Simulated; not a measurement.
# CuCl: stress in a strained cell

CuCl is deformed so: zz strain of -1 %. What stress and forces result, by LAPW, PAW and all-electron datasets made for the crystal?

Computed with an electronic-structure code (DFT PBE, scalar-relativistic, unless a step's input says otherwise).

### 1 The structure to begin with

The structure is cubic, space group F-43m (No. 216). The conventional cell has a = 5.420 Å, b = 5.420 Å, c = 5.420 Å, α = 90.00°, β = 90.00°, γ = 90.00°. Around Cu (site symmetry -43m) lie 4 Cl at 2.35 Å. Cl (site symmetry -43m) has 4 Cu at 2.35 Å as nearest neighbours.

Structure file:

```
Cu Cl
1.0
     0.00000    2.71010    2.71010
     2.71010    0.00000    2.71010
     2.71010    2.71010    0.00000
Cu Cl
1 1
Direct
  0.00000 0.00000 0.00000
  0.75000 0.75000 0.75000
```

Atoms are numbered in the order of the input: Cu1, Cl2.

### 2 The deformed structure

Space group F-43m before, I-4m2 after.

### 3 Full-potential LAPW

input.yaml reads:

```yaml
crystal:
  lattice:
    - [0.0, 2.7101, 2.682999]
    - [2.7101, 0.0, 2.682999]
    - [2.7101, 2.7101, 0.0]
  atoms:
    - { symbol: Cu, position: [0.0, 0.0, 0.0] }
    - { symbol: Cl, position: [0.75, 0.75, 0.75] }
kpoints:
  mp_grid: { grid: [11, 11, 11] }
  band_path:
    path:
      - [0.0, 0.0, 0.0]
      - [0.0, 0.5, 0.5]
      - [0.25, 0.75, 0.5]
      - [0.0, 0.5, 0.0]
      - [0.0, 0.0, 0.0]
      - [0.5, 0.5, 0.0]
      - [0.3775380063, 0.6224619937, 0.0]
      - [-0.3775380063, 0.3775380063, 0.0]
      - [0.0, 0.0, 0.0]
    npoints: 5
scf:
  occupations: { method: fermi_dirac, width: 0.03 }
hamiltonian:
  xc: pbe
  pseudopotentials: { kind: all_electron, lapw: { basis_error: 0.00025 } }
output:
  forces: true
  stress: true
  eigenvalues: true
```

Run with:

```sh
$ dft run input.yaml --threads 1 --pin off --max-ram 3072MiB --backend cpu --events-out ev --progress --plain --runs-dir out
```

The program printed (excerpt; [...] marks lines left out):

```text
LAPW: plane waves up to 9.347 Å⁻¹, error target 2.5e-4 eV per atom; small_component_spin mean_spin; Cl in spheres of 1.048 Å, 15 of its electrons in bands, Dirac shells []; Cu in spheres of 1.291 Å, 19 of its electrons in bands, Dirac shells []
[...]
Pseudopotentials: kind: all_electron
Pseudopotential: Cu, LAPW, valence charge 19, Koelling and Harmon's equation, gaussian nucleus
Pseudopotential: Cl, LAPW, valence charge 15, Koelling and Harmon's equation, gaussian nucleus
Functional definition: PBE
[...]
Crystal: 2 atoms, lattice volume = 39.411 Å³
Basis set: ecut = 332.83518587559564 eV, 535 PW (Γ), exchange–correlation at level 2
Bands: 21, of which v1, the nominal top of the filled ones, is band 17 counted from 1 (16 counted from 0)
Symmetry: 8 space group operations
Space group: I-4m2 (ITA 119), of the structure as read, at distance tolerance 3.4e-5 Å
k-points: 126 of 1331 (time reversal used)
[...]
SCF iter   1: F=—  HF=-57593.298484 eV  |F-HF|=—  |Δ(HF+E_count)|=         —  Δρ=2.43e-2  dr2=3.36e-1  ethr=9.83e-4  ⟨swp⟩=2.0  Hψ=18189  notcnv=0
[...]
the basis was enlarged: its passes take 3.9 MiB over the memory plan, 1 of 1 planned eigensolver slots
[...]
SCF iter   8: F=-57593.081661 eV  HF=-57593.081661 eV  |F-HF|=9.60e-10  |Δ(HF+E_count)|=   1.42e-7  Δρ=9.03e-7  dr2=2.70e-10  ethr=4.29e-10  ⟨swp⟩=3.0  Hψ=8503  notcnv=0
[...]
NSCF: frozen V_eff on 41 k-points
SCF converged after 8 iterations
Free energy (F): -57593.081661 eV
[...]
E sigma→0 (E₀):  -57593.081661 eV
Entropy (-TS):   -0.000000 eV (-0.000 meV/atom)
Fermi energy:    8.077434 eV
[...]
--- Forces (eV/Å), atoms counted from 1 ---
  atom   1  Cu    -0.00000000    -0.00000000     0.00000000
  atom   2  Cl     0.00000000     0.00000000     0.00000000
[...]
--- Stress (GPa, compression-positive) ---
        0.606007      -0.000000      -0.000000
       -0.000000       0.606007      -0.000000
       -0.000000      -0.000000       0.724143
  P = ⅓ Tr σ = 0.6454 GPa (6.454 kbar)
--- Band table (eV; the first three rows and the last of 126) ---
  k-point 0: bands = ["-239.8932", "-178.8144", "-178.8144", "-178.8127", "-103.3082", "-60.7380", "-60.7366", "-60.7366", "-9.2942", "2.8025", "2.8025", "2.8184", "6.2596", "6.2726", "7.7640", "7.7640", "7.7765", "8.3174", "14.4140", "14.4140", "14.4313"]
[...]
```

Wall time 1.8 min (1 thread of Arm Neoverse N1, shared host); peak memory 0.51 GiB.

Read from it: pressure 0.65 GPa; gap 0.54 eV, direct at Γ.

### 4 PAW on the default files

input.yaml reads:

```yaml
crystal:
  lattice:
    - [0.0, 2.7101, 2.682999]
    - [2.7101, 0.0, 2.682999]
    - [2.7101, 2.7101, 0.0]
  atoms:
    - { symbol: Cu, position: [0.0, 0.0, 0.0] }
    - { symbol: Cl, position: [0.75, 0.75, 0.75] }
kpoints:
  mp_grid: { grid: [11, 11, 11] }
scf:
  occupations: { method: fermi_dirac, width: 0.03 }
hamiltonian:
  xc: pbe
  pseudopotentials: { kind: paw }
output:
  forces: true
  stress: true
  eigenvalues: true
  efg: { contact_densities: true }
  write_density: true
  write_potential: true
  elf: true
  volumetric_format: npy
```

Run with:

```sh
$ dft run input.yaml --threads 1 --pin off --max-ram 3072MiB --backend cpu --events-out ev --progress --plain --runs-dir out
```

The program printed (excerpt; [...] marks lines left out):

```text
[...]
Pseudopotentials: kind: paw
Pseudopotential: Cu, paw, valence charge 19, recommended cutoff 420 eV (normal)
Pseudopotential: Cl, paw, valence charge 7, recommended cutoff 420 eV (normal)
[... 1 set-up line as earlier in the session ...]
[...]
Crystal: 2 atoms, lattice volume = 39.411 Å³
Basis set: ecut = 420 eV, 749 PW (Γ), exchange–correlation on 54×54×54 points (8 copies of the dense FFT grid, shifted against one another)
Bands: 17, of which v1, the nominal top of the filled ones, is band 13 counted from 1 (12 counted from 0)
[... 2 set-up lines as earlier in the session ...]
k-points: 126 of 1331 (time reversal used)
[...]
SCF iter   1: F=—  HF=-7705.429480 eV  |F-HF|=—  |Δ(HF+E_count)|=         —  Δρ=4.54e-4  dr2=3.62e-5  ethr=1.77e-3  ⟨swp⟩=6.0  Hψ=11149  notcnv=0
[...]
  atom   1  Cu    -0.00000000    -0.00000000    -0.00000000
  atom   2  Cl    -0.00000000    -0.00000000    -0.00000000
[...]
--- Stress (GPa, compression-positive) ---
        0.570374       0.000000      -0.000000
        0.000000       0.570374      -0.000000
       -0.000000      -0.000000       0.689563
  P = ⅓ Tr σ = 0.6101 GPa (6.101 kbar)
--- PAW observables at the nuclei: V_zz in 10²¹ V/m², potentials from the cell's mean, atoms counted from 1 ---
  atom   1  Cu V_zz =    +0.097325   η = 0.0000   by run symmetry: allowed
            electrostatic potential = -3754.312034 V   contact ρ = 147535.862152 e/Å³
  atom   2  Cl V_zz =    -0.225838   η = 0.0000   by run symmetry: allowed
            electrostatic potential = -1774.608796 V   contact ρ = 24094.432802 e/Å³
--- Band table (eV; the first three rows and the last of 126) ---
  k-point 0: bands = ["-103.6347", "-61.0644", "-61.0628", "-61.0628", "-9.6224", "2.4765", "2.4765", "2.4924", "5.9317", "5.9446", "7.4369", "7.4369", "7.4494", "7.9902", "14.0844", "14.0844", "14.1016"]
[...]
```

It took 18 s on 1 thread of Arm Neoverse N1, shared host; peak memory 0.41 GiB.

Result: pressure 0.61 GPa; gap on the k mesh 0.54 eV (an odd mesh misses the zone boundary); Vzz Cu1 0.10 (η = 0.00), Cl2 -0.23 (η = 0.00) (10²¹ V/m²).

The fields are shown in the conventional cell of this run's space group, carried over from its grid by interpolation.

Density in a lattice plane of the grid's cell (edges 3.83 and 5.37 Å, at 0.000 of the third edge), which holds Cu and Cl.

Ten even steps from '0' (-0.25 e/Å³) to '9' (70.69 e/Å³):
```
531000000000000013
100000000000000000
000000000000000000
000000000000000000
000000000000000000
000000000000000000
000000000000000000
000000000000000000
000000000000000000
000000000000000000
000000000000000000
000000000000000000
000000000000000000
000000000000000000
000000000000000000
000000000000000000
000000000000000000
100000000000000000
531000000000000013
962000000000000026
```
Columns run along the first of these edges and rows up along the second, over one cell in 18 and 20 even steps from the bottom left corner. Atoms in the plane (fractional): Cu at (0.00, 0.00), Cl at (0.50, 0.25).

ELF in the same plane.

Values, 12 rows by 8 columns:
```
0.46 0.25 0.16 0.10 0.07 0.10 0.16 0.25
0.16 0.15 0.14 0.06 0.02 0.06 0.14 0.15
0.10 0.09 0.06 0.02 0.01 0.02 0.06 0.09
0.04 0.03 0.02 0.02 0.02 0.02 0.02 0.03
0.01 0.01 0.02 0.05 0.07 0.05 0.02 0.01
0.00 0.01 0.10 0.32 0.44 0.32 0.10 0.01
0.01 0.09 0.48 0.77 0.83 0.77 0.48 0.09
0.04 0.22 0.74 0.82 0.72 0.82 0.74 0.22
0.10 0.24 0.81 0.75 0.18 0.75 0.81 0.24
0.16 0.13 0.62 0.86 0.72 0.86 0.62 0.13
0.46 0.22 0.16 0.73 0.83 0.73 0.16 0.22
0.93 0.42 0.13 0.24 0.44 0.24 0.13 0.42
```
Columns run along the first of these edges and rows up along the second, over one cell in 8 and 12 even steps from the bottom left corner. Atoms in the plane (fractional): Cu at (0.00, 0.00), Cl at (0.50, 0.25).

Both are smooth fields of the valence electrons: close to the nuclei they are not physical.

Maxima of ELF outside the ion cores: 0.88 in the shell around Cl, 0.7 Å from Cl.

### 5 All-electron PAW on datasets made for the crystal

Changes to input.yaml since step 4:

```diff
@@ -14,3 +14,3 @@
   xc: pbe
-  pseudopotentials: { kind: paw }
+  pseudopotentials: { kind: all_electron, datasets: crystal }
 output:
@@ -20,5 +20 @@
   efg: { contact_densities: true }
-  write_density: true
-  write_potential: true
-  elf: true
-  volumetric_format: npy
```

Run with:

```sh
$ dft run input.yaml --threads 1 --pin off --max-ram 3072MiB --backend cpu --events-out ev --progress --plain --runs-dir out
```

The program printed (excerpt; [...] marks lines left out):

```text
[...]
[... 1 set-up line as earlier in the session ...]
Pseudopotential: Cu, paw, valence charge 19, recommended cutoff 300 eV (normal), Koelling and Harmon's equation, gaussian nucleus
Pseudopotential: Cl, paw, valence charge 7, recommended cutoff 300 eV (normal), Koelling and Harmon's equation, gaussian nucleus
[... 1 set-up line as earlier in the session ...]
[...]
Crystal: 2 atoms, lattice volume = 39.411 Å³
Basis set: ecut = 300 eV, 459 PW (Γ), exchange–correlation on 48×48×48 points (8 copies of the dense FFT grid, shifted against one another)
Bands: 13, of which v1, the nominal top of the filled ones, is band 9 counted from 1 (8 counted from 0)
[... 2 set-up lines as earlier in the session ...]
k-points: 126 of 1331 (time reversal used)
[...]
--- Forces (eV/Å), atoms counted from 1 ---
  atom   1  Cu    -0.00000000    -0.00000000    -0.00000000
  atom   2  Cl     0.00000000     0.00000000    -0.00000000
[...]
--- Stress (GPa, compression-positive) ---
        0.605042       0.000000      -0.000000
       -0.000000       0.605042      -0.000000
       -0.000000      -0.000000       0.723364
  P = ⅓ Tr σ = 0.6445 GPa (6.445 kbar)
  It holds what live shells' own plane waves past their cutoff add
--- PAW observables at the nuclei: V_zz in 10²¹ V/m², potentials from the cell's mean, atoms counted from 1 ---
  atom   1  Cu V_zz =    +0.101188   η = 0.0000   by run symmetry: allowed
            electrostatic potential = -3754.205065 V   contact ρ = 147607.518531 e/Å³
  atom   2  Cl V_zz =    -0.225721   η = 0.0000   by run symmetry: allowed
            electrostatic potential = -1774.603414 V   contact ρ = 24119.264367 e/Å³
--- Band table (eV; the first three rows and the last of 126) ---
  k-point 0: bands = ["-9.2941", "2.8026", "2.8026", "2.8185", "6.2596", "6.2726", "7.7640", "7.7640", "7.7765", "8.3175", "14.4140"]
[...]
```

Run time: 35 s. Hardware: 1 thread of Arm Neoverse N1, shared host; peak memory 0.69 GiB.

In short: pressure 0.64 GPa; gap on the k mesh 0.54 eV (an odd mesh misses the zone boundary); Vzz Cu1 0.10 (η = 0.00), Cl2 -0.23 (η = 0.00) (10²¹ V/m²).

### 6 Stress and forces compared

Stress (GPa, compression positive):

```
          method    xx    yy    zz    yz    xz    xy
            LAPW  0.61  0.61  0.72  0.00  0.00  0.00
             PAW  0.57  0.57  0.69  0.00  0.00  0.00
crystal datasets  0.61  0.61  0.72  0.00  0.00  0.00
```

| method | pressure (GPa) | gap on the k mesh (eV) | Vzz Cu1 (10²¹ V/m²) | Vzz Cl2 (10²¹ V/m²) | SCF cycles, all passes |
| --- | --- | --- | --- | --- | --- |
| LAPW | 0.65 | 0.54 | – | – | 8 |
| PAW | 0.61 | 0.54 | 0.10 | -0.23 | 6 |
| crystal datasets | 0.64 | 0.54 | 0.10 | -0.23 | 8 |

### 7 Summary of results

| quantity | value |
| --- | --- |
| pressure | LAPW 0.65, PAW 0.61, crystal datasets 0.64 GPa |
| largest shear or deviatoric stress (LAPW) | 0.08 GPa |

**Reading.** The largest part of the stress beyond the pressure is 0.08 GPa in size, in the zz component; the atoms are carried along and not relaxed. No run of the undeformed cell stands beside it, so the pressure holds what the given cell had before the change. PAW: stress within 0.04 GPa of LAPW. Crystal datasets: stress within 0.01 GPa of LAPW.
